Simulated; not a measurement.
# TiO: how settings move the results

The task, for TiO: test the length of the Broyden history, then see how the mixing preconditioner moves the results.

Computed with an electronic-structure code (DFT PBEsol, scalar-relativistic, plane waves, PAW, unless a step's input says otherwise).

3 further runs of the same task are left out: 1 for a known fault of the program, 1 that didn't finish, 1 set aside as unsound or not needed. Runs told in other sessions of the task aren't counted.

### 1 The structure to begin with

Symmetry: P-62m, No. 189, hexagonal system. The conventional cell has a = 4.989 Å, b = 4.989 Å, c = 2.873 Å, α = 90.00°, β = 90.00°, γ = 120.00°. Ti (site symmetry -6) has 6 O at 2.10 Å in its first shell of neighbours. Ti (site symmetry -62m) is surrounded by 3 O at 1.97 Å. O (site symmetry m2m) is surrounded by 5 Ti at 1.97 to 2.10 Å.

As a file:

```cif
data_structure
_symmetry_space_group_name_H-M 'P 1'
_symmetry_Int_Tables_number 1
_cell_length_a 4.9891
_cell_length_b 4.9891
_cell_length_c 2.8733
_cell_angle_alpha 90.000
_cell_angle_beta 90.000
_cell_angle_gamma 120.000
_cell_volume 61.94
loop_
_atom_site_label
_atom_site_type_symbol
_atom_site_fract_x
_atom_site_fract_y
_atom_site_fract_z
_atom_site_occupancy
Ti1 Ti 0.66667 0.33333 0.50000 1
Ti2 Ti 0.33333 0.66667 0.50000 1
Ti3 Ti 0.00000 0.00000 0.00000 1
O1 O 0.60556 0.60556 0.00000 1
O2 O 0.39444 0.00000 0.00000 1
O3 O 0.00000 0.39444 0.00000 1
```

The structure comes from the Materials Project (structure only); it is used as listed.

### 2 The base run, which the others are set against

File input.yaml:

```yaml
crystal:
  lattice:
    - [4.989087772, 0.0, 0.0]
    - [-2.494543886, 4.3206767523, 0.0]
    - [0.0, 0.0, 2.87331344]
  atoms:
    - { symbol: Ti, position: [0.66666667, 0.33333333, 0.5] }
    - { symbol: Ti, position: [0.33333333, 0.66666667, 0.5] }
    - { symbol: Ti, position: [0.0, 0.0, 0.0] }
    - { symbol: O, position: [0.60555924, 0.60555924, 0.0] }
    - { symbol: O, position: [0.39444076, 0.0, 0.0] }
    - { symbol: O, position: [0.0, 0.39444076, 0.0] }
basis:
  ecutwfc: 420
kpoints:
  mp_grid: { grid: [12, 12, 12] }
hamiltonian:
  xc: pbesol
scf:
  occupations: { method: gaussian, width: 0.1 }
output:
  forces: true
  stress: true
  eigenvalues: true
  populations: true
```

It was run beforehand and gave: -1518.8002 eV/atom at zero smearing, pressure -5.76 GPa, largest force 0.030 eV/Å, no gap on the mesh, in 7 SCF cycles and 28 s.

### 3 Length of the Broyden history set to 2

input.yaml, as its differences from that of step 2:

```diff
@@ -6,4 +6,4 @@
   atoms:
-    - { symbol: Ti, position: [0.66666667, 0.33333333, 0.5] }
-    - { symbol: Ti, position: [0.33333333, 0.66666667, 0.5] }
+    - { symbol: Ti, position: [0.6666666667, 0.3333333333, 0.5] }
+    - { symbol: Ti, position: [0.3333333333, 0.6666666667, 0.5] }
     - { symbol: Ti, position: [0.0, 0.0, 0.0] }
@@ -20,2 +20,6 @@
   occupations: { method: gaussian, width: 0.1 }
+  mixing: { ndim: 2, algorithm: broyden }
+  max_iter: 120
+  lower_state_search: "off"
+  initial_density: { chi_scale: 0, normalization: atom }
 output:
@@ -24,2 +28 @@
   eigenvalues: true
-  populations: true
```

On the command line:

```sh
$ dft run input.yaml --threads 1 --pin off --max-ram 2560MiB --backend cpu --events-out ev --progress --plain --runs-dir out
```

What it wrote (excerpt; [...] marks lines left out):

```text
Warning: RAYON_NUM_THREADS=1 ignored (pool sized by the plan → 1); use --threads N
[...]
Pseudopotentials: kind: paw
Pseudopotential: Ti, paw, valence charge 12, recommended cutoff 420 eV (normal), Ti.paw
Pseudopotential: O, paw, valence charge 6, recommended cutoff 420 eV (normal), O.paw
Functional definition: PBEsol
[...]
Crystal: 6 atoms, lattice volume = 61.938 Å³
Basis set: ecut = 420 eV, 1251 PW (Γ), exchange–correlation on 72×72×40 points (8 copies of the dense FFT grid, shifted against one another)
Bands: 33, of which v1, the nominal top of the filled ones, is band 27 counted from 1 (26 counted from 0)
Symmetry: 12 space group operations
Space group: P-62m (ITA 189), of the structure as read, at distance tolerance 4.0e-5 Å
k-points: 133 of 1728 (time reversal used)
[...]
SCF iter   1: F=—  HF=-9116.669830 eV  |F-HF|=—  |Δ(HF+E_count)|=         —  Δρ=1.55e-1  dr2=1.57e1  ethr=3.10e-3  ⟨swp⟩=4.1  Hψ=17020  notcnv=0
[...]
SCF iter  13: F=-9112.802763 eV  HF=-9112.802763 eV  |F-HF|=3.32e-9  |Δ(HF+E_count)|=   3.11e-8  Δρ=1.32e-5  dr2=9.12e-8  ethr=1.85e-10  ⟨swp⟩=10.6  Hψ=17539  notcnv=0
[...]
SCF converged after 13 iterations
Stability not checked: this state was not tested for a lower state beside it, because the mixer in use, unlike msr1, does not test its closes by its own steps (another_mixer; see scf.mixing.algorithm and scf.lower_state_search)
Free energy (F): -9112.802763 eV
[...]
E sigma→0 (E₀):  -9112.800919 eV
Entropy (-TS):   -0.003690 eV (-0.615 meV/atom)
Fermi energy:    15.917407 eV
[...]
--- Forces (eV/Å), atoms counted from 1 ---
  atom   1  Ti     0.00000000     0.00000000     0.00000000
  atom   2  Ti     0.00000000    -0.00000000     0.00000000
  atom   3  Ti    -0.00000000    -0.00000000     0.00000000
  atom   4  O      0.01483648     0.02569754     0.00000000
  atom   5  O     -0.02967296     0.00000000     0.00000000
  atom   6  O      0.01483648    -0.02569754     0.00000000
[...]
--- Stress (GPa, compression-positive) ---
       -5.101496      -0.000000       0.000000
        0.000000      -5.101496       0.000000
        0.000000       0.000000      -7.078022
  P = ⅓ Tr σ = -5.7603 GPa (-57.603 kbar)
--- Band table (eV; the first three rows and the last of 133) ---
[...]
```

It took 33 s on 1 thread of Intel Xeon at 2.70GHz, shared host; peak memory 0.47 GiB.

This run gives -1518.8002 eV/atom at zero smearing, pressure -5.76 GPa, largest force 0.030 eV/Å and no gap on the mesh.

### 4 Length of the Broyden history set to 5

input.yaml, as its differences from that of step 3:

```diff
@@ -20,3 +20,3 @@
   occupations: { method: gaussian, width: 0.1 }
-  mixing: { ndim: 2, algorithm: broyden }
+  mixing: { ndim: 5, algorithm: broyden }
   max_iter: 120
```

On the command line:

```sh
$ dft run input.yaml --threads 1 --pin off --max-ram 2560MiB --backend cpu --events-out ev --progress --plain --runs-dir out
```

What it wrote (excerpt; [...] marks lines left out):

```text
Warning: RAYON_NUM_THREADS=1 ignored (pool sized by the plan → 1); use --threads N
[...]
[... 4 set-up lines as earlier in the session ...]
[...]
Crystal: 6 atoms, lattice volume = 61.938 Å³
Basis set: ecut = 420 eV, 1251 PW (Γ), exchange–correlation on 72×72×40 points (8 copies of the dense FFT grid, shifted against one another)
Bands: 33, of which v1, the nominal top of the filled ones, is band 27 counted from 1 (26 counted from 0)
[... 2 set-up lines as earlier in the session ...]
k-points: 133 of 1728 (time reversal used)
[...]
SCF converged after 11 iterations
Stability not checked: this state was not tested for a lower state beside it, because the mixer in use, unlike msr1, does not test its closes by its own steps (another_mixer; see scf.mixing.algorithm and scf.lower_state_search)
Free energy (F): -9112.802763 eV
[...]
E sigma→0 (E₀):  -9112.800918 eV
Entropy (-TS):   -0.003690 eV (-0.615 meV/atom)
Fermi energy:    15.917342 eV
[...]
--- Forces (eV/Å), atoms counted from 1 ---
  atom   1  Ti    -0.00000000     0.00000000     0.00000000
  atom   2  Ti     0.00000000     0.00000000     0.00000000
  atom   3  Ti    -0.00000000     0.00000000     0.00000000
  atom   4  O      0.01482614     0.02567963     0.00000000
  atom   5  O     -0.02965229     0.00000000     0.00000000
  atom   6  O      0.01482614    -0.02567963     0.00000000
[...]
--- Stress (GPa, compression-positive) ---
       -5.101409      -0.000000       0.000000
       -0.000000      -5.101409       0.000000
        0.000000       0.000000      -7.078887
  P = ⅓ Tr σ = -5.7606 GPa (-57.606 kbar)
--- Band table (eV; the first three rows and the last of 133) ---
[...]
```

It took 33 s on 1 thread of Intel Xeon at 2.70GHz, shared host; peak memory 0.47 GiB.

This run gives -1518.8002 eV/atom at zero smearing, pressure -5.76 GPa, largest force 0.030 eV/Å and no gap on the mesh.

### 5 Length of the Broyden history set to 8

input.yaml, as its differences from that of step 4:

```diff
@@ -20,3 +20,3 @@
   occupations: { method: gaussian, width: 0.1 }
-  mixing: { ndim: 5, algorithm: broyden }
+  mixing: { ndim: 8, algorithm: broyden }
   max_iter: 120
```

On the command line:

```sh
$ dft run input.yaml --threads 1 --pin off --max-ram 2560MiB --backend cpu --events-out ev --progress --plain --runs-dir out
```

What it wrote (excerpt; [...] marks lines left out):

```text
Warning: RAYON_NUM_THREADS=1 ignored (pool sized by the plan → 1); use --threads N
[...]
[... 4 set-up lines as earlier in the session ...]
[...]
Crystal: 6 atoms, lattice volume = 61.938 Å³
Basis set: ecut = 420 eV, 1251 PW (Γ), exchange–correlation on 72×72×40 points (8 copies of the dense FFT grid, shifted against one another)
Bands: 33, of which v1, the nominal top of the filled ones, is band 27 counted from 1 (26 counted from 0)
[... 2 set-up lines as earlier in the session ...]
k-points: 133 of 1728 (time reversal used)
[...]
SCF converged after 12 iterations
Stability not checked: this state was not tested for a lower state beside it, because the mixer in use, unlike msr1, does not test its closes by its own steps (another_mixer; see scf.mixing.algorithm and scf.lower_state_search)
Free energy (F): -9112.802763 eV
[...]
E sigma→0 (E₀):  -9112.800918 eV
Entropy (-TS):   -0.003690 eV (-0.615 meV/atom)
Fermi energy:    15.917379 eV
[...]
--- Forces (eV/Å), atoms counted from 1 ---
  atom   1  Ti    -0.00000000     0.00000000     0.00000000
  atom   2  Ti    -0.00000000    -0.00000000     0.00000000
  atom   3  Ti    -0.00000000    -0.00000000     0.00000000
  atom   4  O      0.01481042     0.02565240     0.00000000
  atom   5  O     -0.02962084     0.00000000     0.00000000
  atom   6  O      0.01481042    -0.02565240     0.00000000
[...]
--- Stress (GPa, compression-positive) ---
       -5.101554      -0.000000       0.000000
        0.000000      -5.101554       0.000000
        0.000000       0.000000      -7.078594
  P = ⅓ Tr σ = -5.7606 GPa (-57.606 kbar)
--- Band table (eV; the first three rows and the last of 133) ---
[...]
```

Run time: 31 s. Hardware: 1 thread of Intel Xeon at 2.70GHz, shared host; peak memory 0.47 GiB.

Result: -1518.8002 eV/atom at zero smearing, pressure -5.76 GPa, largest force 0.030 eV/Å and no gap on the mesh.

### 6 Length of the Broyden history: 16

input.yaml, as its differences from that of step 5:

```diff
@@ -20,3 +20,3 @@
   occupations: { method: gaussian, width: 0.1 }
-  mixing: { ndim: 8, algorithm: broyden }
+  mixing: { ndim: 16, algorithm: broyden }
   max_iter: 120
```

On the command line:

```sh
$ dft run input.yaml --threads 1 --pin off --max-ram 2560MiB --backend cpu --events-out ev --progress --plain --runs-dir out
```

What it wrote (excerpt; [...] marks lines left out):

```text
Warning: RAYON_NUM_THREADS=1 ignored (pool sized by the plan → 1); use --threads N
[...]
[... 4 set-up lines as earlier in the session ...]
[...]
Crystal: 6 atoms, lattice volume = 61.938 Å³
Basis set: ecut = 420 eV, 1251 PW (Γ), exchange–correlation on 72×72×40 points (8 copies of the dense FFT grid, shifted against one another)
Bands: 33, of which v1, the nominal top of the filled ones, is band 27 counted from 1 (26 counted from 0)
[... 2 set-up lines as earlier in the session ...]
k-points: 133 of 1728 (time reversal used)
[...]
SCF converged after 11 iterations
Stability not checked: this state was not tested for a lower state beside it, because the mixer in use, unlike msr1, does not test its closes by its own steps (another_mixer; see scf.mixing.algorithm and scf.lower_state_search)
Free energy (F): -9112.802763 eV
[...]
E sigma→0 (E₀):  -9112.800918 eV
Entropy (-TS):   -0.003690 eV (-0.615 meV/atom)
Fermi energy:    15.917321 eV
[...]
--- Forces (eV/Å), atoms counted from 1 ---
  atom   1  Ti     0.00000000     0.00000000     0.00000000
  atom   2  Ti     0.00000000    -0.00000000     0.00000000
  atom   3  Ti    -0.00000000    -0.00000000     0.00000000
  atom   4  O      0.01483074     0.02568760     0.00000000
  atom   5  O     -0.02966148     0.00000000     0.00000000
  atom   6  O      0.01483074    -0.02568760     0.00000000
[...]
--- Stress (GPa, compression-positive) ---
       -5.101534      -0.000000       0.000000
        0.000000      -5.101534       0.000000
        0.000000       0.000000      -7.079284
  P = ⅓ Tr σ = -5.7608 GPa (-57.608 kbar)
--- Band table (eV; the first three rows and the last of 133) ---
[...]
```

Wall time 33 s (1 thread of Intel Xeon at 2.70GHz, shared host); peak memory 0.47 GiB.

Read-out: -1518.8002 eV/atom at zero smearing, pressure -5.76 GPa, largest force 0.030 eV/Å and no gap on the mesh.

[end of part 1 of 2]
